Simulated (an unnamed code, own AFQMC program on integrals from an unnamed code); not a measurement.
# HBrF (doublet): AFQMC on the coupled-cluster ladder at distance Br1–H2 along a hydrogen transfer = 1.421 Å, cc-pVTZ

Aim: compute HBrF (doublet) with auxiliary-field quantum Monte Carlo on the same integrals as coupled cluster, and set the energies side by side.

Program: unnamed code, Gaussian basis, and an in-house AFQMC program on its integrals; all values are calculated. Level of theory: cc-pVTZ, frozen cores. These are calculated values, not measurements.

The runs, in order: PBE (unrestricted); CCSD(T) on UHF; r2SCAN (unrestricted); PBE0 (unrestricted); CCSDT(Q) on UHF; B3LYP (unrestricted); wB97M-V (unrestricted); B2PLYP (unrestricted); Phaseless AFQMC, CISD trial on UHF.

### 1 The system

The geometry derives from fragments relaxed apart (PBE0/def2-TZVP) and kept rigid, so it is no stationary point. A hydrogen atom is moved between rigid fragments. No spin-orbit coupling is included. The filled d shell of Br may be among the frozen orbitals whatever the setting's name suggests; the logs give the count.

3 atoms, charge 0, spin multiplicity 2.

Atoms are counted from 1 here; the program's logs count them from 0.

Bond lengths: Br1–H2 1.421 Å.

### 2 PBE (unrestricted)

Input file in.yaml:

```yaml
crystal:
  periodic: [false, false, false]
  atoms:
    - {symbol: Br, position_ang: [0.000000, 0.000000, -1.344867]}
    - {symbol: H, position_ang: [0.000000, 0.000000, 0.075733]}
    - {symbol: F, position_ang: [0.000000, 0.000000, 1.269133]}
basis:
  gaussian: {orbitals: cc-pVTZ}
magnetization: {spin_polarized: true, initial_magnetization: 1}
hamiltonian: {xc: {name: PBE}}
output: {orbitals: {seedname: orbitals}}
```

Launch:

```bash
$ dft run in.yaml --threads 1 --pin off --events-out ev --progress --plain --max-ram 8192MiB --backend cpu
```

The log of the run:

```text
Functional definition: PBE
  name "PBE"
  cite "Perdew, Burke & Ernzerhof, Phys. Rev. Lett. 77, 3865 (1996) doi:10.1103/PhysRevLett.77.3865"
  parent pbe
  parameter kappa = 0.804
  parameter beta = 0.06672455060314922
  exchange = pbe_x(kappa = kappa, mu = beta*pi^2/3)
  correlation = pbe_c(beta = beta)
580 factors; their error is unknown
mean field evaluation 1: about -72761.6245 eV, gradient 3.4e1 eV
mean field evaluation 2: about -72709.3342 eV, gradient 1.2e2 eV
mean field evaluation 4: about -72764.0469 eV, gradient 1.9e1 eV
mean field evaluation 8: about -72765.9714 eV, gradient 5.4e0 eV
mean field evaluation 16: about -72766.1275 eV, gradient 1.3e-1 eV
mean field evaluation 32: about -72766.1277 eV, gradient 1.5e-3 eV
mean field evaluation 64: about -72766.1277 eV, gradient 9.6e-7 eV
mean field evaluation 96: about -72765.5390 eV, gradient 1.6e0 eV
mean field evaluation 128: about -72765.8502 eV, gradient 8.0e0 eV
mean field -72766.12771598 eV, -2674.1058709093 hartree, gradient 6.4e-6 eV, S^2 0.751690; 13 other end points of the search recorded, 0 dependent functions left out
reference -72766.12773556 eV, -2674.1058716288 hartree; 23, 22 occupied and 64, 65 virtual orbitals, 580 factors
Total energy: -72766.12773556 eV, -2674.1058716288 hartree
```

Wall time 12 s (1 thread of AMD EPYC 7R13 (Zen 3), shared host); peak memory 0.74 GiB.

From the report: ⟨S²⟩ of the determinant 0.752 (pure doublet: 0.75).

### 3 CCSD(T) on UHF

Changes to in.yaml since step 2:

```diff
@@ -9,3 +9,2 @@
 magnetization: {spin_polarized: true, initial_magnetization: 1}
-hamiltonian: {xc: {name: PBE}}
-output: {orbitals: {seedname: orbitals}}
+correlation: {method: ccsd_t, electrons: outside_noble_gas, hamiltonian_folder: ham}
```

Launch:

```bash
$ dft run in.yaml --threads 1 --pin off --events-out ev --progress --plain --max-ram 24576MiB --backend cuda --devices 0, --max-vram 18GiB
```

The log of the run:

```text
Functional definition: HF
  name "HF"
  cite "Fock, Z. Phys. 61, 126 (1930) doi:10.1007/BF01340294"
  parent pbe
  exchange = exact_x
  correlation = 0
549 factors; integrals over basis functions are off by at most 1.3e-3 eV
mean field evaluation 1: about -72717.1476 eV, gradient 2.5e1 eV
mean field evaluation 2: about -72717.1499 eV, gradient 2.5e1 eV
mean field evaluation 4: about -72719.6068 eV, gradient 1.7e0 eV
mean field evaluation 8: about -72719.6473 eV, gradient 1.8e-1 eV
mean field evaluation 16: about -72719.6364 eV, gradient 6.7e-1 eV
mean field evaluation 32: about -72719.4769 eV, gradient 3.6e0 eV
mean field evaluation 64: about -72719.5211 eV, gradient 3.1e-6 eV
mean field evaluation 96: about -72720.1499 eV, gradient 2.3e-1 eV
mean field evaluation 128: about -72720.0900 eV, gradient 3.3e0 eV
mean field evaluation 160: about -72718.8766 eV, gradient 1.4e1 eV
mean field evaluation 192: about -72719.6477 eV, gradient 1.3e-1 eV
mean field evaluation 224: about -72719.5211 eV, gradient 4.2e-4 eV
mean field evaluation 256: about -72719.4514 eV, gradient 4.4e0 eV
mean field evaluation 288: about -72719.6487 eV, gradient 2.5e-1 eV
mean field evaluation 320: about -72719.5194 eV, gradient 5.8e-2 eV
mean field -72720.15293033 eV, -2672.4163286995 hartree, gradient 2.3e-6 eV, S^2 0.796593; 12 other end points of the search recorded, 0 dependent functions left out
determinant -72720.15293033 eV, -2672.4163286995 hartree, with singles and doubles -72731.99930348 eV, -2672.8516748832 hartree
determinant -72719.64792217 eV, -2672.3977699920 hartree, with singles and doubles -72731.72363712 eV, -2672.8415443311 hartree
determinant -72719.52105785 eV, -2672.3931078144 hartree, with singles and doubles -72730.81249530 eV, -2672.8080604868 hartree
determinant -72720.15293033 eV, -2672.4163286995 hartree, with singles and doubles -72732.02017798 eV, -2672.8524420069 hartree
determinant -72719.64792217 eV, -2672.3977699920 hartree, with singles and doubles -72731.74214282 eV, -2672.8422244030 hartree
15 core orbitals not correlated: weight in the atoms' cores, before any rotation towards them, 1.000 or more for the frozen orbitals, at most 0.000 for the correlated occupied ones
reference -72720.15293033 eV, -2672.4163286995 hartree; 8, 7 occupied and 64, 65 virtual orbitals, 549 factors
second order -11.00392034 eV of doubles, -0.00000000 eV of singles
cycle   1  -11.86725020 eV  change   -2.5e-6 eV  update   2.1e-6
perturbative correction -0.37150491 eV, -0.0136525537 hartree
Total energy: -72732.39168543 eV, -2672.8660946539 hartree
```

Wall time 16 s (1 × NVIDIA H100 80GB HBM3 with 1 thread of AMD EPYC 7R13 (Zen 3), shared host); peak host memory 0.81 GiB.

From the report: ⟨S²⟩ of the determinant 0.797 (pure doublet: 0.75); correlation -12.2388 eV; T1 0.029; largest double amplitude 0.05.

This run also writes the integrals to the folder ham.

### 4 r2SCAN (unrestricted)

Changes to in.yaml since step 3:

```diff
@@ -9,2 +9,2 @@
 magnetization: {spin_polarized: true, initial_magnetization: 1}
-correlation: {method: ccsd_t, electrons: outside_noble_gas, hamiltonian_folder: ham}
+hamiltonian: {xc: {name: r2SCAN}}
```

Launch:

```bash
$ dft run in.yaml --threads 1 --pin off --events-out ev --progress --plain --max-ram 8192MiB --backend cpu
```

The log of the run:

```text
Functional definition: r2SCAN
  name "r2SCAN"
  cite "Furness, Kaplan, Ning, Perdew & Sun, J. Phys. Chem. Lett. 11, 8208 (2020) doi:10.1021/acs.jpclett.0c02405"
  cite "Furness, Kaplan, Ning, Perdew & Sun, J. Phys. Chem. Lett. 11, 9248 (2020) doi:10.1021/acs.jpclett.0c03077"
  parent r2scan
  parameter k0 = 0.174
  parameter k1 = 0.065
  parameter a1 = 4.9479
  exchange = r2scan_x(k0 = k0, k1 = k1, a1 = a1)
  correlation = r2scan_c
580 factors; their error is unknown
mean field evaluation 1: about -72773.3713 eV, gradient 3.3e1 eV
mean field evaluation 2: about -72734.1711 eV, gradient 1.1e2 eV
mean field evaluation 4: about -72775.4528 eV, gradient 1.9e1 eV
mean field evaluation 8: about -72775.1326 eV, gradient 2.1e1 eV
mean field evaluation 16: about -72777.4988 eV, gradient 5.7e-2 eV
mean field evaluation 32: about -72777.5463 eV, gradient 4.4e-4 eV
mean field evaluation 64: about -72777.5192 eV, gradient 7.0e-4 eV
mean field evaluation 96: about -72777.4855 eV, gradient 1.9e-5 eV
mean field evaluation 128: about -72777.3176 eV, gradient 2.7e0 eV
mean field -72777.54634654 eV, -2674.5254978427 hartree, gradient 2.7e-6 eV, S^2 0.757075; 15 other end points of the search recorded, 0 dependent functions left out
reference -72777.54635285 eV, -2674.5254980746 hartree; 23, 22 occupied and 64, 65 virtual orbitals, 580 factors
Total energy: -72777.54635285 eV, -2674.5254980746 hartree
```

It took 30 s on 1 thread of AMD EPYC 7R13 (Zen 3), shared host; peak memory 0.74 GiB.

From the report: ⟨S²⟩ of the determinant 0.757 (pure doublet: 0.75).

### 5 PBE0 (unrestricted)

Changes to in.yaml since step 4:

```diff
@@ -9,2 +9,3 @@
 magnetization: {spin_polarized: true, initial_magnetization: 1}
-hamiltonian: {xc: {name: r2SCAN}}
+hamiltonian: {xc: {name: PBE0}}
+output: {orbitals: {seedname: orbitals}}
```

Launched as before.

The log of the run:

```text
Functional definition: PBE0
  name "PBE0"
  cite "Adamo & Barone, J. Chem. Phys. 110, 6158 (1999) doi:10.1063/1.478522"
  cite "Perdew, Burke & Ernzerhof, Phys. Rev. Lett. 77, 3865 (1996) doi:10.1103/PhysRevLett.77.3865"
  parent pbe
  parameter a = 0.25
  parameter kappa = 0.804
  parameter beta = 0.06672455060314922
  exchange = (1 - a)*pbe_x(kappa = kappa, mu = beta*pi^2/3) + a*exact_x
  correlation = pbe_c(beta = beta)
619 factors; their error is unknown
mean field evaluation 1: about -72764.2977 eV, gradient 3.1e1 eV
mean field evaluation 2: about -72738.5806 eV, gradient 8.9e1 eV
mean field evaluation 4: about -72767.6054 eV, gradient 8.1e0 eV
mean field evaluation 8: about -72767.8640 eV, gradient 1.2e-1 eV
mean field evaluation 16: about -72768.0885 eV, gradient 3.0e-4 eV
mean field evaluation 32: about -72768.2698 eV, gradient 4.7e-2 eV
mean field -72768.26981514 eV, -2674.1845916017 hartree, gradient 9.5e-6 eV, S^2 0.759509; 3 other end points of the search recorded, 0 dependent functions left out
reference -72768.26982995 eV, -2674.1845921456 hartree; 23, 22 occupied and 64, 65 virtual orbitals, 619 factors
Total energy: -72768.26982995 eV, -2674.1845921456 hartree
```

Wall time 11 s (1 thread of AMD EPYC 7R13 (Zen 3), shared host); peak memory 0.74 GiB.

From the report: ⟨S²⟩ of the determinant 0.760 (pure doublet: 0.75).

### 6 CCSDT(Q) on UHF

Changes to in.yaml since step 5:

```diff
@@ -9,3 +9,2 @@
 magnetization: {spin_polarized: true, initial_magnetization: 1}
-hamiltonian: {xc: {name: PBE0}}
-output: {orbitals: {seedname: orbitals}}
+correlation: {method: ccsdt_q, electrons: outside_noble_gas}
```

Launch:

```bash
$ dft run in.yaml --threads 1 --pin off --events-out ev --progress --plain --max-ram 24576MiB --backend cuda --devices 0, --max-vram 18GiB
```

The log of the run:

```text
Functional definition: HF
  name "HF"
  cite "Fock, Z. Phys. 61, 126 (1930) doi:10.1007/BF01340294"
  parent pbe
  exchange = exact_x
  correlation = 0
983 factors; integrals over basis functions are off by at most 2.5e-7 eV
mean field evaluation 1: about -72717.1458 eV, gradient 2.5e1 eV
mean field evaluation 2: about -72717.1493 eV, gradient 2.5e1 eV
mean field evaluation 4: about -72719.6068 eV, gradient 1.7e0 eV
mean field evaluation 8: about -72719.6473 eV, gradient 1.8e-1 eV
mean field evaluation 16: about -72719.6343 eV, gradient 6.7e-1 eV
mean field evaluation 32: about -72719.4770 eV, gradient 3.6e0 eV
mean field evaluation 64: about -72719.5211 eV, gradient 2.6e-6 eV
mean field evaluation 96: about -72720.0902 eV, gradient 3.3e0 eV
mean field evaluation 128: about -72719.6477 eV, gradient 1.3e-1 eV
mean field evaluation 160: about -72719.5211 eV, gradient 4.2e-4 eV
mean field evaluation 192: about -72719.4511 eV, gradient 4.4e0 eV
mean field evaluation 224: about -72719.6482 eV, gradient 2.5e-1 eV
mean field evaluation 256: about -72719.5182 eV, gradient 5.4e-2 eV
mean field -72720.15297603 eV, -2672.4163303791 hartree, gradient 1.8e-6 eV, S^2 0.796593; 9 other end points of the search recorded, 0 dependent functions left out
determinant -72720.15297603 eV, -2672.4163303791 hartree, with singles and doubles -72731.99939369 eV, -2672.8516781983 hartree
determinant -72719.64795879 eV, -2672.3977713379 hartree, with singles and doubles -72731.72371514 eV, -2672.8415471985 hartree
determinant -72719.52109336 eV, -2672.3931091191 hartree, with singles and doubles -72730.81257221 eV, -2672.8080633133 hartree
determinant -72720.15297603 eV, -2672.4163303791 hartree, with singles and doubles -72732.02023638 eV, -2672.8524441531 hartree
determinant -72719.64795879 eV, -2672.3977713379 hartree, with singles and doubles -72731.74219038 eV, -2672.8422261511 hartree
15 core orbitals not correlated: weight in the atoms' cores, before any rotation towards them, 1.000 or more for the frozen orbitals, at most 0.000 for the correlated occupied ones
reference -72720.15297603 eV, -2672.4163303791 hartree; 8, 7 occupied and 64, 65 virtual orbitals, 983 factors
second order -11.00397100 eV of doubles, -0.00000000 eV of singles
cycle   1  -11.44687599 eV  change   -4.4e-1 eV  update   8.7e-2
cycle   2  -12.01892854 eV  change   -5.7e-1 eV  update   3.8e-2
cycle   3  -12.30059234 eV  change   -2.8e-1 eV  update   2.9e-2
cycle   4  -12.23548869 eV  change    6.5e-2 eV  update   1.5e-2
cycle   5  -12.24212640 eV  change   -6.6e-3 eV  update   9.8e-3
cycle   6  -12.26887723 eV  change   -2.7e-2 eV  update   3.4e-3
cycle   7  -12.26483701 eV  change    4.0e-3 eV  update   1.4e-3
cycle   8  -12.26398614 eV  change    8.5e-4 eV  update   4.9e-4
cycle   9  -12.26435096 eV  change   -3.6e-4 eV  update   1.9e-4
cycle  10  -12.26427996 eV  change    7.1e-5 eV  update   6.8e-5
cycle  11  -12.26422068 eV  change    5.9e-5 eV  update   3.3e-5
cycle  12  -12.26428551 eV  change   -6.5e-5 eV  update   1.7e-5
cycle  13  -12.26428592 eV  change   -4.1e-7 eV  update   7.5e-6
cycle  14  -12.26428828 eV  change   -2.4e-6 eV  update   3.5e-6
cycle  15  -12.26429216 eV  change   -3.9e-6 eV  update   1.5e-6
cycle  16  -12.26429286 eV  change   -6.9e-7 eV  update   8.3e-7
cycle  17  -12.26429322 eV  change   -3.7e-7 eV  update   3.8e-7
perturbative correction -0.01890180 eV, -0.0006946285 hartree
Total energy: -72732.43617106 eV, -2672.8677294704 hartree
```

It took 55 s on 1 × NVIDIA H100 80GB HBM3 with 1 thread of AMD EPYC 7R13 (Zen 3), shared host; peak host memory 1.3 GiB.

From the report: ⟨S²⟩ of the determinant 0.797 (pure doublet: 0.75); correlation -12.2832 eV; T1 0.031; largest double amplitude 0.06.

(Continued in part 2 of 2.)
